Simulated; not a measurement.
# K2NiF6: a trial structure relaxed, part 3 of 4

Where does K2NiF6 go from the start given, structure listed in a database for this formula (Fm-3m, No. 225)?

DFT PBE, scalar-relativistic, plane waves, PAW. Earlier steps stand in the parts before.

## 4. Relaxing cell and atoms

Input file input.yaml:

```yaml
crystal:
  lattice:
    - [0.0, 4.1268658092, 4.1268658092]
    - [4.1268658092, 0.0, 4.1268658092]
    - [4.1268658092, 4.1268658092, 0.0]
  atoms:
    - { symbol: K, position: [0.25, 0.25, 0.25] }
    - { symbol: K, position: [0.75, 0.75, 0.75] }
    - { symbol: Ni, position: [0.0, 0.0, 0.0] }
    - { symbol: F, position: [0.7813338381, 0.2186661619, 0.7813338381] }
    - { symbol: F, position: [0.2186661619, 0.2186661619, 0.7813338381] }
    - { symbol: F, position: [0.7813338381, 0.7813338381, 0.2186661619] }
    - { symbol: F, position: [0.2186661619, 0.7813338381, 0.2186661619] }
    - { symbol: F, position: [0.2186661619, 0.7813338381, 0.7813338381] }
    - { symbol: F, position: [0.7813338381, 0.2186661619, 0.2186661619] }
basis:
  ecutwfc: 420
kpoints:
  mp_grid: { grid: [6, 6, 6] }
hamiltonian:
  xc: pbe
scf:
  occupations: { method: gaussian, width: 0.02 }
output:
  forces: true
  stress: true
  eigenvalues: true
relax:
  adjacent_minimum: "off"
  f_tol: 0.01
  max_steps: 80
  cell: { stress_tol: 0.05 }
```

Command:

```sh
> dft run input.yaml --threads 1 --pin off --max-ram 2560MiB --backend cpu --events-out ev --progress --plain --runs-dir out
```

What it wrote:

```text
Warning: RAYON_NUM_THREADS=1 ignored (pool sized by the plan → 1); use --threads N
Engine: dft, aarch64-unknown-linux-gnu
Pseudopotentials: kind: paw
Pseudopotential: K, paw, valence charge 9, recommended cutoff 420 eV (normal), K.paw
Pseudopotential: Ni, paw, valence charge 18, recommended cutoff 420 eV (normal), Ni.paw
Pseudopotential: F, paw, valence charge 7, recommended cutoff 420 eV (normal), F.paw
Functional definition: PBE
  parameter kappa = 0.804
  parameter beta = 0.06672455060314922
  exchange = pbe_x(kappa = kappa, mu = beta*pi^2/3)
  correlation = pbe_c(beta = beta)
Crystal: 9 atoms, lattice volume = 140.569 Å³
Basis set: ecut = 420 eV, 2733 PW (Γ), exchange–correlation on 80×80×80 points (8 copies of the dense FFT grid, shifted against one another)
Bands: 48, of which v1, the nominal top of the filled ones, is band 39 counted from 1 (38 counted from 0)
Symmetry: 48 space group operations
Space group: Fm-3m (ITA 225), of the structure as read, at distance tolerance 5.2e-5 Å
k-points: 16 of 216
Non-local potential: K, projectors of the file, l = 0: 3, l = 1: 2, l = 2: 2
Non-local potential: Ni, projectors of the file, l = 0: 3, l = 1: 2, l = 2: 3, l = 3: 1
Non-local potential: F, projectors of the file, l = 0: 2, l = 1: 2, l = 2: 1
PAW form: soft (Blöchl's): semilocal exchange-correlation on the pseudo side does not see the compensation charge
PAW one-centre angular grid: K, 110 points (default); XC on 64 Gauss nodes
PAW one-centre angular grid: Ni, 590 points (default); XC on 64 Gauss nodes
PAW one-centre angular grid: F, 110 points (default); XC on 64 Gauss nodes
Initial density: superposition of atomic densities (neutral atoms: chi_scale 0, normalization atom), corrected by the library's trained network
Initial wavefunctions: pseudopotential atomic-orbital guess
Functional: x = pbe(κ = 0.804, μ = 0.2195149727645171), c = pbe(β = 0.06672455060314922)
SCF iter   1: F=—  HF=-13768.911627 eV  |F-HF|=—  |Δ(HF+E_count)|=         —  Δρ=2.66e-3  dr2=7.13e-3  ethr=1.77e-3  ⟨swp⟩=7.5  Hψ=3002  notcnv=0  defer=1
preconditioner: auto → Resta (q_TF=auto, 2.473 Å⁻¹)  ε∞=3.5  [insulator: Δε(μ)=1.744 eV  Ē_g=16.564 eV  σ=0.020 eV  W_gap=1.00  n_scr=26 (ndim 8)  ℏωp=26.2 eV  f_vac=0.202  D(μ)=0.00/eV (n_scr^D=0)  ε∞_Penn≈3.5]
SCF iter   2: F=—  HF=-13768.916780 eV  |F-HF|=—  |Δ(HF+E_count)|=   5.15e-3  Δρ=5.24e-3  dr2=2.48e-2  ethr=9.14e-6  ⟨swp⟩=2.6  Hψ=1650  notcnv=0  defer=37
SCF iter   3: F=—  HF=-13768.913880 eV  |F-HF|=—  |Δ(HF+E_count)|=   2.90e-3  Δρ=7.69e-4  dr2=2.30e-4  ethr=9.14e-6  ⟨swp⟩=2.0  Hψ=1387  notcnv=0  defer=37
SCF iter   4: F=—  HF=-13768.914169 eV  |F-HF|=—  |Δ(HF+E_count)|=   2.89e-4  Δρ=3.38e-4  dr2=1.27e-4  ethr=2.95e-7  ⟨swp⟩=2.0  Hψ=1290  notcnv=0  defer=37
SCF iter   5: F=—  HF=-13768.914157 eV  |F-HF|=—  |Δ(HF+E_count)|=   1.17e-5  Δρ=1.31e-4  dr2=2.47e-5  ethr=1.62e-7  ⟨swp⟩=2.9  Hψ=1204  notcnv=0  defer=37
SCF iter   6: F=—  HF=-13768.914178 eV  |F-HF|=—  |Δ(HF+E_count)|=   2.08e-5  Δρ=1.85e-5  dr2=5.06e-7  ethr=3.16e-8  ⟨swp⟩=1.9  Hψ=746  notcnv=0  defer=37
SCF iter   7: F=—  HF=-13768.914178 eV  |F-HF|=—  |Δ(HF+E_count)|=   5.13e-7  Δρ=1.75e-5  dr2=2.99e-7  ethr=1.28e-10  ⟨swp⟩=9.8  Hψ=3527  notcnv=0
SCF iter   8: F=-13768.914178 eV  HF=-13768.914178 eV  |F-HF|=1.45e-8  |Δ(HF+E_count)|=   7.54e-9  Δρ=3.95e-6  dr2=1.86e-8  ethr=1.28e-10  ⟨swp⟩=3.2  Hψ=2664  notcnv=0
SCF 1 converged in 8 iterations: F = -13768.914178 eV  dr2 = 1.86e-8
relax step   1: F+E_penalty+E_count = -13768.91417845 eV  Δ(F+E_penalty+E_count) = +0.000e0 eV  max|allowed force component| = 2.820e-4 eV/Å  Δτ_max = 0.0000 Å  P = +0.335 GPa  Ω = 140.569 Å³  (8 SCF iters, dr2 threshold 1.00e-7 eV, accepted)
Crystal: 9 atoms, lattice volume = 143.372 Å³
Basis set: ecut = 420 eV, 2741 PW (Γ), exchange–correlation on 80×80×80 points (8 copies of the dense FFT grid, shifted against one another)
Initial density: handed on by an earlier stage of this run
Initial wavefunctions: those handed on with the density
iter 1 solved again at ethr=6.68e-5 eV; its pass at ethr=3.10e-3 eV (dr2=5.21e-2 eV) is discarded
SCF iter   1: F=—  HF=-13768.911955 eV  |F-HF|=—  |Δ(HF+E_count)|=         —  Δρ=7.15e-3  dr2=5.28e-2  ethr=6.68e-5  ⟨swp⟩=2.6  Hψ=3243  notcnv=0
preconditioner: auto → Resta (q_TF=auto, 2.465 Å⁻¹)  ε∞=3.5  [insulator: Δε(μ)=1.749 eV  Ē_g=16.507 eV  σ=0.020 eV  W_gap=1.00  n_scr=26 (ndim 8)  ℏωp=25.9 eV  f_vac=0.211  D(μ)=0.00/eV (n_scr^D=0)  ε∞_Penn≈3.5]
SCF iter   2: F=—  HF=-13768.923014 eV  |F-HF|=—  |Δ(HF+E_count)|=   1.11e-2  Δρ=1.24e-2  dr2=1.40e-1  ethr=6.68e-5  ⟨swp⟩=3.0  Hψ=1578  notcnv=0  recentre
SCF iter   3: F=—  HF=-13768.906250 eV  |F-HF|=—  |Δ(HF+E_count)|=   1.68e-2  Δρ=2.58e-3  dr2=3.87e-3  ethr=6.68e-5  ⟨swp⟩=3.0  Hψ=1635  notcnv=0  defer=36
SCF iter   4: F=—  HF=-13768.905866 eV  |F-HF|=—  |Δ(HF+E_count)|=   3.83e-4  Δρ=6.20e-4  dr2=3.77e-4  ethr=4.97e-6  ⟨swp⟩=2.0  Hψ=1135  notcnv=0  defer=40
SCF iter   5: F=—  HF=-13768.905807 eV  |F-HF|=—  |Δ(HF+E_count)|=   5.94e-5  Δρ=1.53e-4  dr2=4.43e-5  ethr=4.83e-7  ⟨swp⟩=1.0  Hψ=727  notcnv=0  defer=40
SCF iter   6: F=—  HF=-13768.905805 eV  |F-HF|=—  |Δ(HF+E_count)|=   1.83e-6  Δρ=1.22e-4  dr2=1.55e-5  ethr=5.67e-8  ⟨swp⟩=2.2  Hψ=1076  notcnv=0  defer=40
SCF iter   7: F=—  HF=-13768.905804 eV  |F-HF|=—  |Δ(HF+E_count)|=   1.47e-6  Δρ=4.02e-5  dr2=1.64e-6  ethr=1.99e-8  ⟨swp⟩=1.0  Hψ=727  notcnv=0  defer=40
SCF iter   8: F=-13768.905803 eV  HF=-13768.905803 eV  |F-HF|=1.40e-8  |Δ(HF+E_count)|=   2.75e-7  Δρ=5.73e-6  dr2=4.46e-8  ethr=3.60e-10  ⟨swp⟩=8.0  Hψ=3283  notcnv=0
SCF 2 converged in 8 iterations: F = -13768.905803 eV  dr2 = 4.46e-8
relax step   2: F+E_penalty+E_count = -13768.90580330 eV  Δ(F+E_penalty+E_count) = +8.375e-3 eV  max|allowed force component| = 1.696e-2 eV/Å  Δτ_max = 0.0118 Å  P = -0.142 GPa  Ω = 143.372 Å³  energy of the carried Pulay correction = -9.413e-3 eV  (8 SCF iters, dr2 threshold 2.81e-7 eV, accepted)
Crystal: 9 atoms, lattice volume = 142.280 Å³
iter 1 solved again at ethr=1.03e-5 eV; its pass at ethr=3.10e-3 eV (dr2=8.07e-3 eV) is discarded
SCF iter   1: F=—  HF=-13768.911099 eV  |F-HF|=—  |Δ(HF+E_count)|=         —  Δρ=2.89e-3  dr2=8.34e-3  ethr=1.03e-5  ⟨swp⟩=2.0  Hψ=2754  notcnv=0
preconditioner: auto → Resta (q_TF=auto, 2.468 Å⁻¹)  ε∞=3.5  [insulator: Δε(μ)=1.748 eV  Ē_g=16.514 eV  σ=0.020 eV  W_gap=1.00  n_scr=26 (ndim 8)  ℏωp=26.0 eV  f_vac=0.208  D(μ)=0.00/eV (n_scr^D=0)  ε∞_Penn≈3.5]
SCF iter   2: F=—  HF=-13768.912912 eV  |F-HF|=—  |Δ(HF+E_count)|=   1.81e-3  Δρ=4.95e-3  dr2=2.19e-2  ethr=1.03e-5  ⟨swp⟩=2.0  Hψ=1531  notcnv=0  recentre
SCF iter   3: F=—  HF=-13768.910228 eV  |F-HF|=—  |Δ(HF+E_count)|=   2.68e-3  Δρ=1.03e-3  dr2=5.66e-4  ethr=1.03e-5  ⟨swp⟩=2.0  Hψ=1421  notcnv=0
SCF iter   4: F=—  HF=-13768.910173 eV  |F-HF|=—  |Δ(HF+E_count)|=   5.52e-5  Δρ=1.88e-4  dr2=4.10e-5  ethr=7.25e-7  ⟨swp⟩=3.0  Hψ=1318  notcnv=0
SCF iter   5: F=—  HF=-13768.910187 eV  |F-HF|=—  |Δ(HF+E_count)|=   1.43e-5  Δρ=4.21e-5  dr2=3.52e-6  ethr=5.26e-8  ⟨swp⟩=2.0  Hψ=810  notcnv=0
SCF iter   6: F=—  HF=-13768.910187 eV  |F-HF|=—  |Δ(HF+E_count)|=   6.06e-7  Δρ=4.89e-5  dr2=1.97e-6  ethr=4.51e-9  ⟨swp⟩=2.0  Hψ=1392  notcnv=0
SCF iter   7: F=—  HF=-13768.910186 eV  |F-HF|=—  |Δ(HF+E_count)|=   2.98e-7  Δρ=2.76e-5  dr2=7.91e-7  ethr=2.53e-9  ⟨swp⟩=2.1  Hψ=1104  notcnv=0
SCF iter   8: F=-13768.910186 eV  HF=-13768.910186 eV  |F-HF|=7.00e-10  |Δ(HF+E_count)|=   9.59e-8  Δρ=1.28e-6  dr2=3.25e-9  ethr=6.47e-11  ⟨swp⟩=3.4  Hψ=2886  notcnv=0
SCF 3 converged in 8 iterations: F = -13768.910186 eV  dr2 = 3.25e-9
relax step   3: F+E_penalty+E_count = -13768.91018622 eV  Δ(F+E_penalty+E_count) = -4.383e-3 eV  max|allowed force component| = 6.224e-3 eV/Å  Δτ_max = 0.0048 Å  P = +0.025 GPa  Ω = 142.280 Å³  energy of the carried Pulay correction = -5.767e-3 eV  (8 SCF iters, dr2 threshold 5.05e-8 eV, accepted)
[... 12 lines left out ...]
relax step   4: F+E_penalty+E_count = -13768.91687463 eV  Δ(F+E_penalty+E_count) = -6.688e-3 eV  max|allowed force component| = 6.635e-3 eV/Å  Δτ_max = 0.0000 Å  P = +0.118 GPa  Ω = 142.280 Å³  stress off target by 1.18e-1 GPa  SCF on the basis re-selected at this cell (its energy is not comparable with the rows above)  (8 SCF iters)
[... 13 lines left out ...]
relax step   5: F+E_penalty+E_count = -13768.91545872 eV  Δ(F+E_penalty+E_count) = +1.416e-3 eV  max|allowed force component| = 6.474e-3 eV/Å  Δτ_max = 0.0018 Å  P = +0.043 GPa  Ω = 142.751 Å³  energy of the carried Pulay correction = -1.580e-3 eV  (8 SCF iters, dr2 threshold 3.48e-8 eV, accepted)
[... 9 lines left out ...]
relax step   6: F+E_penalty+E_count = -13768.91681166 eV  Δ(F+E_penalty+E_count) = -1.353e-3 eV  max|allowed force component| = 6.552e-3 eV/Å  Δτ_max = 0.0000 Å  P = +0.054 GPa  Ω = 142.751 Å³  stress off target by 5.41e-2 GPa  SCF on the basis re-selected at this cell (its energy is not comparable with the rows above)  (6 SCF iters)
[... 11 lines left out ...]
relax step   7: F+E_penalty+E_count = -13768.91639893 eV  Δ(F+E_penalty+E_count) = +4.127e-4 eV  max|allowed force component| = 2.442e-2 eV/Å  Δτ_max = 0.0011 Å  P = -0.077 GPa  Ω = 142.853 Å³  energy of the carried Pulay correction = -3.431e-4 eV  (6 SCF iters, dr2 threshold 7.32e-9 eV, rejected (line search))
[... 13 lines left out ...]
relax step   8: F+E_penalty+E_count = -13768.91662879 eV  Δ(F+E_penalty+E_count) = +1.829e-4 eV  max|allowed force component| = 3.397e-4 eV/Å  Δτ_max = 0.0001 Å  P = +0.022 GPa  Ω = 142.810 Å³  energy of the carried Pulay correction = -1.986e-4 eV  (9 SCF iters, accepted)
iter 1 solved again at ethr=2.09e-7 eV; its pass at ethr=3.10e-3 eV (dr2=1.63e-4 eV) is discarded
SCF iter   1: F=—  HF=-13768.916951 eV  |F-HF|=—  |Δ(HF+E_count)|=         —  Δρ=7.08e-6  dr2=1.04e-8  ethr=2.09e-7  ⟨swp⟩=3.2  Hψ=5235  notcnv=0
eigensolver tolerance schedule: the retry pair's looser diagonalisation over-reported the residual by 15653.83 of it (diagonalisation noise at an unbounded share of the residual, at the tolerance the schedule requests for it); recorded, not acted on — ethr = c·dr2/N_el stays at c = 1.0e-1
SCF iter   2: F=—  HF=-13768.916965 eV  |F-HF|=—  |Δ(HF+E_count)|=   1.44e-5  Δρ=3.13e-6  dr2=3.05e-9  ethr=1.33e-11  ⟨swp⟩=3.2  Hψ=1961  notcnv=0
SCF iter   3: F=—  HF=-13768.916965 eV  |F-HF|=—  |Δ(HF+E_count)|=   2.99e-9  Δρ=3.04e-6  dr2=7.70e-9  ethr=3.91e-12  ⟨swp⟩=2.0  Hψ=1392  notcnv=0  recentre
SCF iter   4: F=—  HF=-13768.916965 eV  |F-HF|=—  |Δ(HF+E_count)|=  4.46e-10  Δρ=9.99e-7  dr2=7.57e-10  ethr=3.91e-12  ⟨swp⟩=2.0  Hψ=1376  notcnv=0
SCF iter   5: F=-13768.916965 eV  HF=-13768.916965 eV  |F-HF|=1.09e-11  |Δ(HF+E_count)|=  7.09e-11  Δρ=1.36e-7  dr2=2.19e-11  ethr=1.00e-12  ⟨swp⟩=3.6  Hψ=2874  notcnv=0
SCF 9 converged in 5 iterations: F = -13768.916965 eV  dr2 = 2.19e-11
relax step   9: F+E_penalty+E_count = -13768.91696502 eV  Δ(F+E_penalty+E_count) = -3.362e-4 eV  max|allowed force component| = 3.667e-4 eV/Å  Δτ_max = 0.0000 Å  P = +0.023 GPa  Ω = 142.810 Å³  stress off target by 2.31e-2 GPa  SCF on the basis re-selected at this cell (its energy is not comparable with the rows above)  (5 SCF iters)
basis re-selected at this cell: Δ(F+E_penalty+E_count) = -3.362e-4 eV, ΔP = +0.001 GPa vs the last step (what re-selecting the basis moved, of the pressure what is left beyond the Pulay correction that the steps carried, after the strain that the cell walked since its last selection, with what the two solves' SCF thresholds leave and, on support functions, any second-order correction that the steps lacked; it is no measure of the basis error at this ecutwfc). This SCF's stress stands 2.31e-2 GPa from its target on what of the cell is left free (relax.cell.stress_tol is 5.00e-2 GPa) and its largest allowed force component is 3.67e-4 eV/Å (relax.f_tol is 1.00e-2 eV/Å): within both
SCF converged after 5 iterations
Free energy (F): -13768.916965 eV
Harris-Foulkes:  -13768.916965 eV  (|F-HF|=1.09e-11)
Internal energy: -13768.916965 eV  (E = F + TS)
E sigma→0 (E₀):  -13768.916965 eV
Fermi energy:    1.968306 eV
--- Per-component energies (eV) ---
  E_band       = -1056.971236
  E_kinetic    = 2016.425555
  E_local      = -11685.098926  (includes V_loc(G=0)·N_el)
  E_nonlocal   = 1087.587128
  E_hartree    = 4762.699493
  E_xc         = -832.926988
  E_vxc        = -1051.290995  (∫ρ·V_xc dr)
  E_paw        = -4380.319390  (= ΣΔE_a)
  E_vpaw       = -950.006596  (= ΣTr[D̂ρ^β])
  E_aug_tail   = 0.013341  (compensation charges beyond the density's cutoff)
  E_ewald      = -4737.297178
  E_smearing   = -0.000000  (= −TS)
  E_closure    = -0.000000  (closes the sum)
  Σ components = -13768.916965   (vs F -13768.916965, Δ=0.00e0)
--- Forces (eV/Å), atoms counted from 1 ---
  atom   1  K     -0.00000000     0.00000000     0.00000000
  atom   2  K      0.00000000    -0.00000000    -0.00000000
  atom   3  Ni     0.00000000    -0.00000000    -0.00000000
  atom   4  F      0.00000000    -0.00036669     0.00000000
  atom   5  F     -0.00000000     0.00000000     0.00036669
  atom   6  F      0.00000000    -0.00000000    -0.00036669
  atom   7  F     -0.00000000     0.00036669    -0.00000000
  atom   8  F     -0.00036669    -0.00000000    -0.00000000
  atom   9  F      0.00036669     0.00000000     0.00000000
  max |Σ_I F_I| component: 7.05e-19 eV/Å
--- Stress (GPa, compression-positive) ---
        0.023092      -0.000000      -0.000000
       -0.000000       0.023092      -0.000000
       -0.000000      -0.000000       0.023092
  P = ⅓ Tr σ = 0.0231 GPa (0.231 kbar)
--- Band table (eV; the first three rows and the last of 16) ---
  k-point 0: bands = ["-102.8058", "-63.1374", "-63.1374", "-63.1374", "-24.9888", "-24.9564", "-20.0037", "-19.3231", "-19.3231", "-19.3231", "-19.2228", "-19.2228", "-8.5703", "-8.5703", "-8.5703", "-8.4482", "-8.4482", "-8.4482", "-3.2716", "-3.1422", "-3.1422", "-2.4411", "-2.4411", "-2.4411", "-1.8557", "-1.8557", "-1.8557", "-0.1078", "-0.1078", "-0.1078", "0.0393", "0.0393", "0.0393", "0.5352", "0.5352", "0.5352", "0.9569", "0.9569", "0.9569", "3.1610", "3.1610", "8.2252", "11.0192", "11.0192", "11.6797", "11.6797", "11.6797", "13.2988"]
  k-point 1: bands = ["-102.8058", "-63.1374", "-63.1374", "-63.1374", "-24.9860", "-24.9580", "-19.9999", "-19.3338", "-19.3200", "-19.3200", "-19.2267", "-19.2267", "-8.5570", "-8.5570", "-8.5426", "-8.4510", "-8.4510", "-8.4390", "-3.2182", "-3.1615", "-3.1615", "-2.4622", "-2.4358", "-2.4358", "-1.8986", "-1.8066", "-1.8066", "-0.1546", "-0.1546", "-0.0893", "-0.0875", "0.0247", "0.0247", "0.4978", "0.4978", "0.5141", "0.9578", "0.9759", "0.9759", "3.1362", "3.1362", "8.5243", "11.1731", "11.1731", "11.6138", "11.8471", "11.8471", "13.2534"]
  k-point 2: bands = ["-102.8058", "-63.1374", "-63.1374", "-63.1374", "-24.9787", "-24.9626", "-19.9917", "-19.3557", "-19.3127", "-19.3127", "-19.2354", "-19.2354", "-8.5246", "-8.5246", "-8.4822", "-8.4623", "-8.4623", "-8.4246", "-3.1970", "-3.1970", "-3.1058", "-2.4960", "-2.4241", "-2.4241", "-1.9895", "-1.7082", "-1.7082", "-0.3356", "-0.2497", "-0.2497", "-0.0478", "0.0049", "0.0049", "0.4188", "0.4188", "0.4679", "0.9524", "1.0080", "1.0080", "3.0890", "3.0890", "9.3105", "11.2092", "11.5820", "11.5820", "12.2085", "12.2085", "13.1178"]
  k-point 15: bands = ["-102.8058", "-63.1374", "-63.1374", "-63.1374", "-24.9718", "-24.9665", "-19.9827", "-19.3419", "-19.3298", "-19.3255", "-19.2562", "-19.2271", "-8.5058", "-8.4909", "-8.4826", "-8.4454", "-8.4163", "-8.3999", "-3.3248", "-3.1788", "-2.9426", "-2.5603", "-2.4466", "-2.3840", "-1.7893", "-1.7693", "-1.7102", "-0.3882", "-0.2700", "-0.2433", "-0.2186", "-0.1543", "-0.1045", "0.2741", "0.3449", "0.4682", "0.9277", "1.0438", "1.0942", "2.9005", "3.1193", "10.8334", "11.1486", "11.5048", "11.8044", "11.9312", "12.5095", "12.9503"]
--- Relaxed structure (6 steps of the walk, 5 accepted, 3 SCFs on fresh bases) ---
  F+E_penalty+E_count = -13768.91696502 eV   max|allowed force component| = 3.667e-4 eV/Å   (the final SCF, on the basis selected at the relaxed cell)
  cell:  # Å, volume = 142.8101 Å³
    - [6.050754289063513e-35, 4.148677414729562, 4.148677414729562]
    - [4.148677414729562, -3.582683460629712e-34, 4.148677414729562]
    - [4.148677414729562, 4.148677414729562, -2.2610713395974184e-34]
  atoms:
    - { symbol: K, position: [0.25, 0.25, 0.25] }
    - { symbol: K, position: [0.75, 0.75, 0.75] }
    - { symbol: Ni, position: [-5.455048572792096e-20, -2.5724476547280482e-20, 1.404811839816021e-20] }
    - { symbol: F, position: [0.7823986221219983, 0.2176013778780017, 0.7823986221219983] }
    - { symbol: F, position: [0.21760137787800177, 0.21760137787800177, 0.7823986221219983] }
    - { symbol: F, position: [0.7823986221219983, 0.7823986221219983, 0.2176013778780017] }
    - { symbol: F, position: [0.21760137787800177, 0.7823986221219983, 0.2176013778780017] }
    - { symbol: F, position: [0.2176013778780017, 0.7823986221219983, 0.7823986221219983] }
    - { symbol: F, position: [0.7823986221219983, 0.21760137787800177, 0.2176013778780017] }
```

Run time: 63 s. Hardware: 1 thread of Arm Neoverse V1, shared host; peak memory 0.44 GiB.

Step by step:

| step | E - E(step 1) (eV/cell) | largest force component (eV/Å) | pressure (GPa) | volume (Å³) |
| --- | --- | --- | --- | --- |
| 1 | 0.0000 | 0.0003 | 0.34 | 140.57 |
| 2 | 0.0084 | 0.0170 | -0.14 | 143.37 |
| 3 | 0.0040 | 0.0062 | 0.02 | 142.28 |
| 4 | -0.0027 | 0.0066 | 0.12 | 142.28 |
| 5 | -0.0013 | 0.0065 | 0.04 | 142.75 |
| 6 | -0.0026 | 0.0066 | 0.05 | 142.75 |
| 7 | -0.0022 | 0.0244 | -0.08 | 142.85 |
| 8 | -0.0025 | 0.0003 | 0.02 | 142.81 |
| 9 | -0.0028 | 0.0004 | 0.02 | 142.81 |

Step 1 is the start. Steps 4, 6, 9 each repeat the geometry before them on a plane-wave basis chosen anew, so the energy can jump there without any move. Step 7 was tried and not accepted. The walk judges its steps with a correction for the finite basis (Pulay term) that this column leaves out, so accepted steps can climb here and lower ones be refused.

Lengths and angles in the start's conventional setting:

|  | before | after | change |
| --- | --- | --- | --- |
| a (Å) | 8.254 | 8.297 | +0.5 % |
| b (Å) | 8.254 | 8.297 | +0.5 % |
| c (Å) | 8.254 | 8.297 | +0.5 % |
| volume (Å³/atom) | 15.62 | 15.87 | +1.6 % |
| shortest distance (Å) | 1.805 | 1.806 | 0.0 % |
| space group (0.01 Å) | Fm-3m | Fm-3m | same |

The run keeps the 48 symmetry operations of the start, so it could not have lowered the symmetry.

[end of part 3 of 4]
